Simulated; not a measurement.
# BGeHF (doublet): correlated methods under varied settings at a displaced geometry (v2)

What do other methods and options give for BGeHF (doublet) at this geometry, and how long do they take?

Computed with an electronic-structure code, Gaussian basis. Level: the settings change from run to run.

24 further runs of the same task are left out: 1 for a mislabelled method, 10 that didn't finish, 13 set aside as unsound or not needed.

### 1 The system

The geometry is a PBE0/def2-TZVP stationary point (not a proven minimum) with its atoms shifted at random (size 0.100 Å). No spin-orbit coupling is included. The filled d shell of Ge may be among the frozen orbitals whatever the setting's name suggests; the logs give the count.

4 atoms, charge 0, spin multiplicity 2.

Atoms are counted from 1 here; the program's logs count them from 0.

Bond lengths: F1–B2 1.299 Å, B2–Ge3 1.944 Å, B2–H4 1.297 Å, Ge3–H4 1.842 Å. Angles: F1–B2–Ge3 169.2°, F1–B2–H4 117.7°, Ge3–B2–H4 65.8°, B2–Ge3–H4 40.0°, B2–H4–Ge3 74.3°.

### 2 HF/6-31G*

Input file in.yaml:

```yaml
crystal:
  periodic: [false, false, false]
  atoms:
    - {symbol: F, position_ang: [0.064580, -0.329617, 1.591044]}
    - {symbol: B, position_ang: [-0.100332, -0.255889, 0.304259]}
    - {symbol: Ge, position_ang: [-0.023680, -0.316385, -1.637287]}
    - {symbol: H, position_ang: [0.059432, 0.901891, -0.258016]}
basis:
  gaussian: {orbitals: "6-31G*"}
magnetization: {spin_polarized: false, initial_magnetization: 1}
hamiltonian: {xc: hf}
scf: {lower_state_search: off}
output: {forces: true, orbitals: {seedname: orbitals}}
```

On the command line:

```console
$ dft run in.yaml --threads 1 --pin off --events-out ev --progress --plain --max-ram 2393MiB
```

Output:

```text
Functional definition: HF
  name "HF"
  cite "Fock, Z. Phys. 61, 126 (1930) doi:10.1007/BF01340294"
  parent pbe
  exchange = exact_x
  correlation = 0
these checks for a lower state are left out or cut short: stability, starts, cluster_reference, orbital_swaps, neighbouring_geometries, increment
610 factors; integrals over basis functions are off by at most 7.4e-4 eV
mean field evaluation 1: about -59857.0451 eV, gradient 2.1e1 eV
mean field evaluation 2: about -59857.0619 eV, gradient 2.1e1 eV
mean field evaluation 4: about -59858.3089 eV, gradient 2.5e0 eV
mean field evaluation 8: about -59858.3626 eV, gradient 3.1e-1 eV
mean field -59858.36455395 eV, -2199.7543239008 hartree, gradient 3.9e-6 eV, S^2 0.750000; 0 other end points of the search recorded, 0 dependent functions left out
the calculation of the forces begins
reference -59858.36455395 eV, -2199.7543239008 hartree; 24, 23 occupied and 43, 44 virtual orbitals, 610 factors
Total energy: -59858.36455395 eV, -2199.7543239008 hartree
Atom 0 at     0.064580    -0.329617     1.591044 Å, force    -0.323546    -0.087576    -0.252519 eV/Å
Atom 1 at    -0.100332    -0.255889     0.304259 Å, force     0.513120    -0.166915     0.230409 eV/Å
Atom 2 at    -0.023680    -0.316385    -1.637287 Å, force    -0.219969    -0.555101    -0.382207 eV/Å
Atom 3 at     0.059432     0.901891    -0.258016 Å, force     0.030395     0.809591     0.404316 eV/Å
Dipole moment:    -0.047849    -0.052546     0.012234 e Å
Checks for a lower state left out: stability, starts, cluster_reference, orbital_swaps, neighbouring_geometries, increment
```

Run time: 1.5 s. Hardware: 1 thread of Intel Xeon, shared host.

### 3 MP2 on ROHF/6-31G

in.yaml: that of step 2 with these lines changed.

```diff
@@ -8,6 +8,5 @@
 basis:
-  gaussian: {orbitals: "6-31G*"}
+  gaussian: {orbitals: 6-31G}
 magnetization: {spin_polarized: false, initial_magnetization: 1}
-hamiltonian: {xc: hf}
-scf: {lower_state_search: off}
-output: {forces: true, orbitals: {seedname: orbitals}}
+correlation: {method: mp2, electrons: valence}
+accuracy: high
```

Launched as before.

Output:

```text
Functional definition: HF
  name "HF"
  cite "Fock, Z. Phys. 61, 126 (1930) doi:10.1007/BF01340294"
  parent pbe
  exchange = exact_x
  correlation = 0
877 factors; integrals over basis functions are off by at most 4.7e-9 eV
mean field evaluation 1: about -59854.3043 eV, gradient 2.0e1 eV
mean field evaluation 2: about -59854.3498 eV, gradient 2.0e1 eV
mean field evaluation 4: about -59855.5823 eV, gradient 2.3e0 eV
mean field evaluation 8: about -59855.6380 eV, gradient 2.7e-1 eV
mean field evaluation 16: about -59855.6399 eV, gradient 1.9e-8 eV
mean field -59855.63989677 eV, -2199.6541945962 hartree, gradient 1.9e-8 eV, S^2 0.750000; 0 other end points of the search recorded, 0 dependent functions left out
11 core orbitals not correlated: weight in the atoms' cores, before any rotation towards them, 1.000 or more for the frozen orbitals, at most 0.000 for the correlated occupied ones
reference -59855.63989677 eV, -2199.6541945962 hartree; 13, 12 occupied and 25, 26 virtual orbitals, 877 factors
second order -10.18678844 eV of doubles, -0.01813951 eV of singles
Total energy: -59865.84482472 eV, -2200.0292187814 hartree
```

It took 2.2 s on 1 thread of Intel Xeon, shared host.

### 4 CCSDT on ROHF/STO-3G

in.yaml: that of step 3 with these lines changed.

```diff
@@ -8,5 +8,5 @@
 basis:
-  gaussian: {orbitals: 6-31G}
+  gaussian: {orbitals: STO-3G}
 magnetization: {spin_polarized: false, initial_magnetization: 1}
-correlation: {method: mp2, electrons: valence}
-accuracy: high
+correlation: {method: ccsdt, electrons: valence}
+scf: {lower_state_search: off}
```

Launched as before.

Output, shortened:

```text
Functional definition: HF
  name "HF"
  cite "Fock, Z. Phys. 61, 126 (1930) doi:10.1007/BF01340294"
  parent pbe
[...]
414 factors; integrals over basis functions are off by at most 6.1e-8 eV
[...]
mean field -59175.61174520 eV, -2174.6636209657 hartree, gradient 2.2e-6 eV, S^2 0.750000; 0 other end points of the search recorded, 0 dependent functions left out
11 core orbitals not correlated: weight in the atoms' cores, before any rotation towards them, 1.000 or more for the frozen orbitals, at most 0.000 for the correlated occupied ones
reference -59175.61174520 eV, -2174.6636209657 hartree; 13, 12 occupied and 5, 6 virtual orbitals, 414 factors
second order -2.54074518 eV of doubles, -0.00986776 eV of singles
cycle   1  -2.83527386 eV  change   -2.8e-1 eV  update   1.1e-1
[...]
cycle  22  -3.39449498 eV  change    4.0e-7 eV  update   1.9e-6
Total energy: -59179.00624017 eV, -2174.7883663552 hartree
Checks for a lower state left out: stability, starts, cluster_reference, orbital_swaps, neighbouring_geometries, increment
```

It took 2.9 s on 1 thread of Intel Xeon, shared host.

From the report: correlation -3.3945 eV; T1 0.023; largest double amplitude 0.08.

### 5 MP2 on ROHF/STO-3G

in.yaml: that of step 4 with these lines changed.

```diff
@@ -10,3 +10,4 @@
 magnetization: {spin_polarized: false, initial_magnetization: 1}
-correlation: {method: ccsdt, electrons: valence}
+correlation: {method: mp2, electrons: all}
 scf: {lower_state_search: off}
+output: {forces: true}
```

The command is unchanged.

Output, shortened:

```text
Functional definition: HF
  name "HF"
  cite "Fock, Z. Phys. 61, 126 (1930) doi:10.1007/BF01340294"
  parent pbe
[...]
327 factors; integrals over basis functions are off by at most 3.4e-5 eV
[...]
mean field -59175.61152292 eV, -2174.6636127972 hartree, gradient 2.2e-6 eV, S^2 0.750000; 0 other end points of the search recorded, 0 dependent functions left out
reference -59175.61152292 eV, -2174.6636127972 hartree; 24, 23 occupied and 5, 6 virtual orbitals, 327 factors
second order -2.58093924 eV of doubles, -0.00989993 eV of singles
[...]
Total energy: -59178.20236209 eV, -2174.7588243804 hartree
Atom 0 at     0.064580    -0.329617     1.591044 Å, force    -0.231115    -0.104788    -0.136506 eV/Å
Atom 1 at    -0.100332    -0.255889     0.304259 Å, force     0.481557    -0.448561    -3.410817 eV/Å
Atom 2 at    -0.023680    -0.316385    -1.637287 Å, force    -0.292149    -0.142882     3.583749 eV/Å
Atom 3 at     0.059432     0.901891    -0.258016 Å, force     0.041707     0.696232    -0.036426 eV/Å
Dipole moment:    -0.028874    -0.015598     0.163134 e Å
Checks for a lower state left out: starts, cluster_reference, orbital_swaps, neighbouring_geometries, increment
```

Run time: 0.68 s. Hardware: 1 thread of Intel Xeon, shared host.

### 6 CCSD/cc-pVDZ

in.yaml: that of step 5 with these lines changed.

```diff
@@ -8,6 +8,6 @@
 basis:
-  gaussian: {orbitals: STO-3G}
+  gaussian: {orbitals: cc-pVDZ}
 magnetization: {spin_polarized: false, initial_magnetization: 1}
-correlation: {method: mp2, electrons: all}
-scf: {lower_state_search: off}
+hamiltonian: {xc: {name: PBE0}}
+correlation: {method: ccsd, electrons: valence}
 output: {forces: true}
```

The command is unchanged.

Output, shortened:

```text
Functional definition: PBE0
  name "PBE0"
  cite "Adamo & Barone, J. Chem. Phys. 110, 6158 (1999) doi:10.1063/1.478522"
  cite "Perdew, Burke & Ernzerhof, Phys. Rev. Lett. 77, 3865 (1996) doi:10.1103/PhysRevLett.77.3865"
  parent pbe
[...]
631 factors; integrals over basis functions are off by at most 1.1e-3 eV
[...]
mean field -59915.37129531 eV, -2201.8492830054 hartree, gradient 4.3e-6 eV, S^2 0.750000; 0 other end points of the search recorded, 0 dependent functions left out
[...]
11 core orbitals not correlated: weight in the atoms' cores, before any rotation towards them, 1.000 or more for the frozen orbitals, at most 0.000 for the correlated occupied ones
reference -59864.95726640 eV, -2199.9966016146 hartree; 13, 12 occupied and 36, 37 virtual orbitals, 631 factors
second order -10.23715526 eV of doubles, -0.45547766 eV of singles
cycle   1  -10.42603692 eV  change    2.5e-1 eV  update   1.0e-1
[...]
cycle  17  -10.83262506 eV  change    1.2e-7 eV  update   6.1e-7
[...]
Total energy: -59875.78989145 eV, -2200.3946932427 hartree
Atom 0 at     0.064580    -0.329617     1.591044 Å, force    -0.122047    -0.088629     1.102490 eV/Å
Atom 1 at    -0.100332    -0.255889     0.304259 Å, force     0.210793    -0.601888    -0.536157 eV/Å
Atom 2 at    -0.023680    -0.316385    -1.637287 Å, force    -0.171609    -0.235973    -0.459780 eV/Å
Atom 3 at     0.059432     0.901891    -0.258016 Å, force     0.082863     0.926491    -0.106553 eV/Å
Dipole moment:    -0.026544    -0.027720    -0.047806 e Å
```

It took 21 s on 1 thread of Intel Xeon, shared host; peak memory 0.27 GiB.

From the report: correlation -10.8326 eV; T1 0.013; largest double amplitude 0.07. The orbitals are Kohn-Sham ones, so correlation energy and T1 don't compare with those on Hartree-Fock orbitals.

### 7 CCSD(T) on ROHF/cc-pVDZ

in.yaml: that of step 6 with these lines changed.

```diff
@@ -10,4 +10,2 @@
 magnetization: {spin_polarized: false, initial_magnetization: 1}
-hamiltonian: {xc: {name: PBE0}}
-correlation: {method: ccsd, electrons: valence}
-output: {forces: true}
+correlation: {method: ccsd_t, electrons: valence}
```

Launched as before.

Output, shortened:

```text
Functional definition: HF
  name "HF"
  cite "Fock, Z. Phys. 61, 126 (1930) doi:10.1007/BF01340294"
  parent pbe
[...]
631 factors; integrals over basis functions are off by at most 1.1e-3 eV
[...]
mean field -59865.50561610 eV, -2200.0167530947 hartree, gradient 3.6e-6 eV, S^2 0.750000; 2 other end points of the search recorded, 0 dependent functions left out
[...]
determinant -59865.50561610 eV, -2200.0167530947 hartree, with singles and doubles -59875.86901660 eV, -2200.3976010385 hartree
determinant -59863.57963301 eV, -2199.9459745216 hartree, with singles and doubles -59874.21082906 eV, -2200.3366637704 hartree
determinant -59862.85577212 eV, -2199.9193731244 hartree, with singles and doubles -59873.11353095 eV, -2200.2963388086 hartree
11 core orbitals not correlated: weight in the atoms' cores, before any rotation towards them, 1.000 or more for the frozen orbitals, at most 0.000 for the correlated occupied ones
reference -59865.50561610 eV, -2200.0167530947 hartree; 13, 12 occupied and 36, 37 virtual orbitals, 631 factors
second order -9.63681799 eV of doubles, -0.04420538 eV of singles
cycle   1  -10.36365263 eV  change   -2.5e-4 eV  update   1.8e-3
[...]
cycle   9  -10.36373236 eV  change   -6.4e-6 eV  update   1.1e-5
perturbative correction -0.31690178 eV, -0.0116459258 hartree
Total energy: -59876.18625025 eV, -2200.4092591598 hartree
```

Run time: 13 s. Hardware: 1 thread of Intel Xeon, shared host.

From the report: correlation -10.6806 eV; T1 0.018; largest double amplitude 0.07.

### 8 CCSDT(Q)/B/STO-3G

in.yaml: that of step 7 with these lines changed.

```diff
@@ -8,4 +8,5 @@
 basis:
-  gaussian: {orbitals: cc-pVDZ}
+  gaussian: {orbitals: STO-3G}
 magnetization: {spin_polarized: false, initial_magnetization: 1}
-correlation: {method: ccsd_t, electrons: valence}
+hamiltonian: {xc: {name: PBE}, pseudopotentials: {relativity: scalar}}
+correlation: {method: ccsdt_q_b, electrons: outside_noble_gas}
```

Launched as before.

Output, shortened:

```text
Functional definition: PBE
  name "PBE"
  cite "Perdew, Burke & Ernzerhof, Phys. Rev. Lett. 77, 3865 (1996) doi:10.1103/PhysRevLett.77.3865"
  parent pbe
[...]
414 factors; integrals over basis functions are off by at most 4.5e-8 eV
[...]
mean field -59671.06852102 eV, -2192.8713216446 hartree, gradient 8.2e-6 eV, S^2 0.750000; 7 other end points of the search recorded, 0 dependent functions left out
[...]
16 core orbitals not correlated, not the lowest: weight in the atoms' cores, before any rotation towards them, 0.713 or more for the frozen orbitals, at most 0.573 for the correlated occupied ones
reference -59632.20572741 eV, -2191.4431403214 hartree; 8, 7 occupied and 5, 6 virtual orbitals, 414 factors
second order -3.21451185 eV of doubles, -0.70129001 eV of singles
cycle   1  -3.41066370 eV  change    4.2e-1 eV  update   1.4e-1
[...]
cycle  27  -4.06178246 eV  change   -9.1e-7 eV  update   8.0e-7
perturbative correction -0.02309823 eV, -0.0008488445 hartree
Total energy: -59636.29060810 eV, -2191.5932569180 hartree
Relativity: scalar
```

Run time: 5.5 s. Hardware: 1 thread of Intel Xeon, shared host.

From the report: correlation -4.0849 eV; T1 0.028; largest double amplitude 0.09. The orbitals are Kohn-Sham ones, so correlation energy and T1 don't compare with those on Hartree-Fock orbitals.

### 9 MP2 on ROHF/cc-pVDZ

in.yaml: that of step 8 with these lines changed.

```diff
@@ -8,5 +8,6 @@
 basis:
-  gaussian: {orbitals: STO-3G}
+  gaussian: {orbitals: cc-pVDZ, point_charges: [{charge: -1.00, position_ang: [3.257, 0.696, 0.071]}]}
 magnetization: {spin_polarized: false, initial_magnetization: 1}
-hamiltonian: {xc: {name: PBE}, pseudopotentials: {relativity: scalar}}
-correlation: {method: ccsdt_q_b, electrons: outside_noble_gas}
+correlation: {method: mp2, electrons: outside_noble_gas}
+accuracy: high
+scf: {lower_state_search: off}
```

Same command.

Output, shortened:

```text
Functional definition: HF
  name "HF"
  cite "Fock, Z. Phys. 61, 126 (1930) doi:10.1007/BF01340294"
  parent pbe
[...]
1240 factors; integrals over basis functions are off by at most 4.4e-9 eV
[...]
mean field -59865.76870857 eV, -2200.0264215644 hartree, gradient 3.8e-8 eV, S^2 0.750000; 0 other end points of the search recorded, 0 dependent functions left out
16 core orbitals not correlated, not the lowest: weight in the atoms' cores, before any rotation towards them, 0.998 or more for the frozen orbitals, at most 0.002 for the correlated occupied ones
reference -59865.76870857 eV, -2200.0264215644 hartree; 8, 7 occupied and 36, 37 virtual orbitals, 1240 factors
second order -9.11549326 eV of doubles, -0.04324164 eV of singles
Total energy: -59874.92744347 eV, -2200.3629988642 hartree
Checks for a lower state left out: stability, starts, cluster_reference, orbital_swaps, neighbouring_geometries, increment
```

Run time: 2 s. Hardware: 1 thread of Intel Xeon, shared host.

### 10 All runs side by side

| level | correlated | functions | energy (eV) | time |
| --- | --- | --- | --- | --- |
| HF/6-31G* |  | 67 | -59858.3646 | 1.5 s |
| MP2 on ROHF/6-31G | valence | 49 | -59865.8448 | 2.2 s |
| CCSDT on ROHF/STO-3G | valence | 29 | -59179.0062 | 2.9 s |
| MP2 on ROHF/STO-3G | all | 29 | -59178.2024 | 0.68 s |
| CCSD/cc-pVDZ (on PBE0 orbitals) | valence | 60 | -59875.7899 | 21 s |
| CCSD(T) on ROHF/cc-pVDZ | valence | 60 | -59876.1863 | 13 s |
| CCSDT(Q)/B/STO-3G (on PBE orbitals, relativity set) | outside noble gas | 29 | -59636.2906 | 5.5 s |
| MP2 on ROHF/cc-pVDZ (beside a point charge) | outside noble gas | 60 | -59874.9274 | 2 s |

### 11 Outcome

```
quantity                                  value
    runs                                      8
quickest             MP2 on ROHF/STO-3G, 0.68 s
 slowest  CCSD/cc-pVDZ (on PBE0 orbitals), 21 s
```

Total energies in different bases, with other cores or another treatment of relativity can't be set against each other. CCSD/cc-pVDZ (on PBE0 orbitals) took 30 times as long as MP2 on ROHF/STO-3G; the jobs differ in more than the method.
